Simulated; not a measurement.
# GeH (doublet): from Hartree-Fock to the top rungs at distance Ge1–H2 = 1.434 Å, cc-pVQZ, part 2 of 2

Gaussian basis; cc-pVQZ, core rule «outside noble gas», up to 14 orbitals frozen. Earlier steps stand in the parts before.

## Step 9: CASSCF and NEVPT2, 3 electrons in 3 orbitals

Input file in.yaml:

```yaml
crystal:
  periodic: [false, false, false]
  atoms:
    - {symbol: Ge, position_ang: [0.000000, 0.000000, 0.000000]}
    - {symbol: H, position_ang: [0.000000, 0.000000, 1.434000]}
basis:
  gaussian: {orbitals: cc-pVQZ}
magnetization: {spin_polarized: false, initial_magnetization: 1}
correlation: {method: sc_nevpt2, electrons: outside_noble_gas, active_space: {window: {electrons: 3, orbitals: 3}}}
```

On the command line:

```console
dft run in.yaml --threads 2 --pin off --events-out ev --progress --plain --max-ram 24576MiB --backend cuda --devices 0, --max-vram 18GiB
```

Output:

```text
Functional definition: HF
  name "HF"
  cite "Fock, Z. Phys. 61, 126 (1930) doi:10.1007/BF01340294"
  parent pbe
  exchange = exact_x
  correlation = 0
608 factors; integrals over basis functions are off by at most 6.8e-4 eV
mean field evaluation 1: about -56488.4890 eV, gradient 6.6e0 eV
mean field evaluation 2: about -56488.4894 eV, gradient 6.6e0 eV
mean field evaluation 4: about -56488.7964 eV, gradient 1.1e0 eV
mean field evaluation 8: about -56488.7983 eV, gradient 5.0e-4 eV
mean field evaluation 16: about -56488.7983 eV, gradient 2.6e-6 eV
mean field -56488.79829004 eV, -2075.9250476764 hartree, gradient 2.6e-6 eV, S^2 0.750000; 2 other end points of the search recorded, 0 dependent functions left out
reference -56488.79829004 eV, -2075.9250476764 hartree; 17, 16 occupied and 81, 82 virtual orbitals, 608 factors
state -56489.23458470 eV, -2075.9410812093 hartree
state -56489.23458470 eV, -2075.9410812093 hartree; corrected -56491.17372290 eV, -2076.0123432237 hartree
state -56489.16390067 eV, -2075.9384836191 hartree
state -56489.16390067 eV, -2075.9384836191 hartree; corrected -56491.07320446 eV, -2076.0086492391 hartree
state -56489.23458470 eV, -2075.9410812093 hartree; corrected -56491.17372290 eV, -2076.0123432237 hartree
2 active orbitals were swapped for others, from the solution at -56489.16389351 eV, -2075.9384833560 hartree to that at -56489.23426992 eV, -2075.9410696415 hartree; typed "places" are swapped only where nearly empty or full, and so, without "given_window_search", are "orbital_numbers", "shells" and a window whose orbitals a file names under [Active]
Total energy: -56491.17372290 eV, -2076.0123432237 hartree
```

Run time: 4.3 s. Hardware: 1 × H100 (card shared with other runs) with 2 threads of AMD EPYC 7R13, shared host; peak host memory 0.79 GiB.

From the report: 2 determinants; active occupations 1.94, 1.00, 0.06.

## Step 10: CASSCF and MRCISD+Q, 5 electrons in 5 orbitals

Input file in.yaml:

```yaml
crystal:
  periodic: [false, false, false]
  atoms:
    - {symbol: Ge, position_ang: [0.000000, 0.000000, 0.000000]}
    - {symbol: H, position_ang: [0.000000, 0.000000, 1.434000]}
basis:
  gaussian: {orbitals: cc-pVQZ}
magnetization: {spin_polarized: false, initial_magnetization: 1}
correlation: {method: fic_mrcisd_q, electrons: outside_noble_gas, active_space: {window: {electrons: 5, orbitals: 5}, shells: [{species: Ge, l: s, shell: 4}, {species: Ge, l: p, shell: 4}, {species: H, l: s, shell: 1}]}}
```

Launched as before.

Output:

```text
Functional definition: HF
  name "HF"
  cite "Fock, Z. Phys. 61, 126 (1930) doi:10.1007/BF01340294"
  parent pbe
  exchange = exact_x
  correlation = 0
1083 factors; integrals over basis functions are off by at most 2.1e-7 eV
mean field evaluation 1: about -56488.4813 eV, gradient 6.6e0 eV
mean field evaluation 2: about -56488.4898 eV, gradient 6.6e0 eV
mean field evaluation 4: about -56488.7960 eV, gradient 1.1e0 eV
mean field evaluation 8: about -56488.7983 eV, gradient 4.0e-2 eV
mean field evaluation 16: about -56488.8008 eV, gradient 3.8e-1 eV
mean field -56488.79829139 eV, -2075.9250477259 hartree, gradient 2.6e-6 eV, S^2 0.750000; 2 other end points of the search recorded, 0 dependent functions left out
reference -56488.79829139 eV, -2075.9250477259 hartree; 17, 16 occupied and 81, 82 virtual orbitals, 1083 factors
state -56489.63011976 eV, -2075.9556168547 hartree
contracted CI cycle   1: correlation 0.00000000 eV, 0.0000000000 hartree, residual 1.16e1 eV
contracted CI cycle   2: correlation -1.86194823 eV, -0.0684253354 hartree, residual 2.81e0 eV
contracted CI cycle   3: correlation -1.96325032 eV, -0.0721481187 hartree, residual 7.17e-1 eV
contracted CI cycle   4: correlation -1.96984185 eV, -0.0723903526 hartree, residual 2.32e-1 eV
contracted CI cycle   5: correlation -1.97044494 eV, -0.0724125159 hartree, residual 6.59e-2 eV
contracted CI cycle   6: correlation -1.97049755 eV, -0.0724144494 hartree, residual 1.90e-2 eV
contracted CI cycle   7: correlation -1.97050182 eV, -0.0724146061 hartree, residual 5.48e-3 eV
contracted CI cycle   8: correlation -1.97050218 eV, -0.0724146196 hartree, residual 1.68e-3 eV
contracted CI cycle   9: correlation -1.97050222 eV, -0.0724146209 hartree, residual 5.14e-4 eV
state -56489.63011976 eV, -2075.9556168547 hartree; corrected -56491.69174280 eV, -2076.0313801041 hartree
Total energy: -56491.69174280 eV, -2076.0313801041 hartree
Checks for a lower state left out: starts, orbital_swaps
```

Wall time 3.8 s (1 × H100 (card shared with other runs) with 2 threads of AMD EPYC 7R13, shared host); peak host memory 0.79 GiB.

From the report: 24 determinants; active occupations 1.98, 1.94, 1.00, 0.06, 0.02.

## Step 11: CASSCF and NEVPT4(SD), 5 electrons in 5 orbitals

Input file in.yaml:

```yaml
crystal:
  periodic: [false, false, false]
  atoms:
    - {symbol: Ge, position_ang: [0.000000, 0.000000, 0.000000]}
    - {symbol: H, position_ang: [0.000000, 0.000000, 1.434000]}
basis:
  gaussian: {orbitals: cc-pVQZ}
magnetization: {spin_polarized: false, initial_magnetization: 1}
correlation: {method: fic_nevpt4_sd, electrons: outside_noble_gas, active_space: {window: {electrons: 5, orbitals: 5}, shells: [{species: Ge, l: s, shell: 4}, {species: Ge, l: p, shell: 4}, {species: H, l: s, shell: 1}]}}
```

Launched as before.

Output:

```text
Functional definition: HF
  name "HF"
  cite "Fock, Z. Phys. 61, 126 (1930) doi:10.1007/BF01340294"
  parent pbe
  exchange = exact_x
  correlation = 0
1083 factors; integrals over basis functions are off by at most 2.1e-7 eV
mean field evaluation 1: about -56488.4813 eV, gradient 6.6e0 eV
mean field evaluation 2: about -56488.4898 eV, gradient 6.6e0 eV
mean field evaluation 4: about -56488.7960 eV, gradient 1.1e0 eV
mean field evaluation 8: about -56488.7983 eV, gradient 4.0e-2 eV
mean field evaluation 16: about -56488.8008 eV, gradient 3.8e-1 eV
mean field -56488.79829139 eV, -2075.9250477259 hartree, gradient 2.6e-6 eV, S^2 0.750000; 2 other end points of the search recorded, 0 dependent functions left out
reference -56488.79829139 eV, -2075.9250477259 hartree; 17, 16 occupied and 81, 82 virtual orbitals, 1083 factors
state -56489.63011976 eV, -2075.9556168547 hartree
state -56489.63011976 eV, -2075.9556168547 hartree; corrected -56491.61132634 eV, -2076.0284248537 hartree
Total energy: -56491.61132634 eV, -2076.0284248537 hartree
Checks for a lower state left out: starts, orbital_swaps
```

It took 4.1 s on 1 × H100 (card shared with other runs) with 2 threads of AMD EPYC 7R13, shared host; peak host memory 0.8 GiB.

From the report: 24 determinants; active occupations 1.98, 1.94, 1.00, 0.06, 0.02.

## Step 12: CASSCF and NEVPT2, 5 electrons in 5 orbitals

Input file in.yaml:

```yaml
crystal:
  periodic: [false, false, false]
  atoms:
    - {symbol: Ge, position_ang: [0.000000, 0.000000, 0.000000]}
    - {symbol: H, position_ang: [0.000000, 0.000000, 1.434000]}
basis:
  gaussian: {orbitals: cc-pVQZ}
magnetization: {spin_polarized: false, initial_magnetization: 1}
correlation: {method: sc_nevpt2, electrons: outside_noble_gas, active_space: {window: {electrons: 5, orbitals: 5}, shells: [{species: Ge, l: s, shell: 4}, {species: Ge, l: p, shell: 4}, {species: H, l: s, shell: 1}]}}
```

On the command line:

```console
dft run in.yaml --threads 1 --pin off --events-out ev --progress --plain --max-ram 4096MiB --backend cpu
```

Output:

```text
Functional definition: HF
  name "HF"
  cite "Fock, Z. Phys. 61, 126 (1930) doi:10.1007/BF01340294"
  parent pbe
  exchange = exact_x
  correlation = 0
1083 factors; integrals over basis functions are off by at most 2.1e-7 eV
mean field evaluation 1: about -56488.4813 eV, gradient 6.6e0 eV
mean field evaluation 2: about -56488.4898 eV, gradient 6.6e0 eV
mean field evaluation 4: about -56488.7957 eV, gradient 1.1e0 eV
mean field evaluation 8: about -56488.7983 eV, gradient 4.0e-2 eV
mean field evaluation 16: about -56488.8008 eV, gradient 3.8e-1 eV
mean field -56488.79829139 eV, -2075.9250477259 hartree, gradient 2.6e-6 eV, S^2 0.750000; 2 other end points of the search recorded, 0 dependent functions left out
reference -56488.79829139 eV, -2075.9250477259 hartree; 17, 16 occupied and 81, 82 virtual orbitals, 1083 factors
state -56489.63011976 eV, -2075.9556168547 hartree
state -56489.63011976 eV, -2075.9556168547 hartree; corrected -56491.16415111 eV, -2076.0119914668 hartree
Total energy: -56491.16415111 eV, -2076.0119914668 hartree
Checks for a lower state left out: starts, orbital_swaps
```

It took 5.5 s on 1 thread of AMD EPYC 7R13, shared host.

From the report: 24 determinants; active occupations 1.98, 1.94, 1.00, 0.06, 0.02.

## Step 13: Natural occupations

Natural occupations of the CASSCF valence state about the gap (report; correlated orbitals 1 to 5): 1.983, 1.938, 1.000, 0.057, 0.021. The count of effectively unpaired electrons, Σ n²(2 − n)², is 1.03; a single determinant of this spin has 1.

## Step 14: The ladder

The yardstick is UCCSDT(Q), where the cluster series has nearly closed. Rows without a time are mean-field rows or come out of runs for another level: lower rungs of the coupled-cluster runs, CASSCF and MRCISD of the multireference runs, or the Hartree-Fock search.

Differences are taken before rounding.

| method | energy from the lowest ROHF (meV) | from UCCSDT(Q) (meV) | time |
| --- | --- | --- | --- |
| ROHF | 0.0 | +2897.8 |  |
| UHF | -110.5 | +2787.3 |  |
| RMP2 | -2310.7 | +587.1 |  |
| UMP2 | -2295.5 | +602.3 |  |
| RCCSD | -2800.5 | +97.3 |  |
| UCCSD | -2807.9 | +89.9 |  |
| RCCSD(T) | -2877.2 | +20.6 | 5.5 s |
| UCCSD(T) | -2880.7 | +17.1 | 8 s |
| BCCD(T) | -2876.9 | +20.9 | 6.5 s (GPU) |
| RCCSDT | -2892.1 | +5.7 |  |
| UCCSDT | -2896.0 | +1.8 |  |
| RCCSDT(Q) | -2893.9 | +3.9 | 7.5 s (GPU) |
| UCCSDT(Q) | -2897.8 | 0 | 14 s (GPU) |
| CASSCF pair | -436.3 | +2461.5 |  |
| NEVPT2 pair | -2375.4 | +522.4 | 4.3 s (GPU) |
| CASSCF valence | -831.8 | +2066.0 |  |
| NEVPT2 valence | -2365.9 | +531.9 | 5.5 s |
| NEVPT4(SD) valence | -2813.0 | +84.8 | 4.1 s (GPU) |
| MRCISD valence | -2802.3 | +95.5 |  |
| MRCISD+Q valence | -2893.5 | +4.4 | 3.8 s (GPU) |

Some runs used a GPU and others CPU threads alone; cost is compared among the GPU runs only.

Among the levels timed on like hardware and quicker than the yardstick, those that no quicker one beats, quickest first: MRCISD+Q valence (3.8 s, +4.4 meV); RCCSDT(Q) (7.5 s, +3.9 meV).

Not comparable, so not listed: CASSCF and MRCISD+Q, 3 electrons in 3 orbitals (they don't share determinant, frozen orbitals or solution with the rows shown, or repeat one).

## Step 15: Summary of results

The summary covers parts 1 to 2.

| quantity | value |
| --- | --- |
| UCCSDT(Q) from the ROHF energy | -2.8978 eV |
| RMP2 from UCCSDT(Q) | +587.1 meV |
| UMP2 from UCCSDT(Q) | +602.3 meV |
| RCCSD from UCCSDT(Q) | +97.3 meV |
| RCCSD(T) from UCCSDT(Q) | +20.6 meV |
| UCCSD(T) from UCCSDT(Q) | +17.1 meV |
| RCCSDT(Q) from UCCSDT(Q) | +3.9 meV |
| NEVPT2 pair from UCCSDT(Q) | +522.4 meV |
| NEVPT2 valence from UCCSDT(Q) | +531.9 meV |
| NEVPT4(SD) valence from UCCSDT(Q) | +84.8 meV |
| levels within 1 kcal/mol (43 meV) | RCCSD(T), UCCSD(T), BCCD(T), RCCSDT, UCCSDT, RCCSDT(Q), MRCISD+Q valence |
| T1 diagnostic | 0.020 |
| effectively unpaired electrons | 1.03 |

What this shows: RCCSD(T) misses by +20.6 meV, 0.7 % of the correlation energy. One determinant dominates. Of the multireference levels listed MRCISD+Q valence comes nearest in total energy (+4.4 meV), which doesn't show that its space is the better one. These misses are within one basis, not against nature; the frozen cores of restricted and unrestricted runs differ, which can shift their rows.

RCCSDT(Q) reaches 3.9 meV from the reference in 7.5 s, where UCCSDT(Q) took 14 s; the quickest level in the cost chart, MRCISD+Q valence, takes 3.8 s and misses by 4.4 meV.
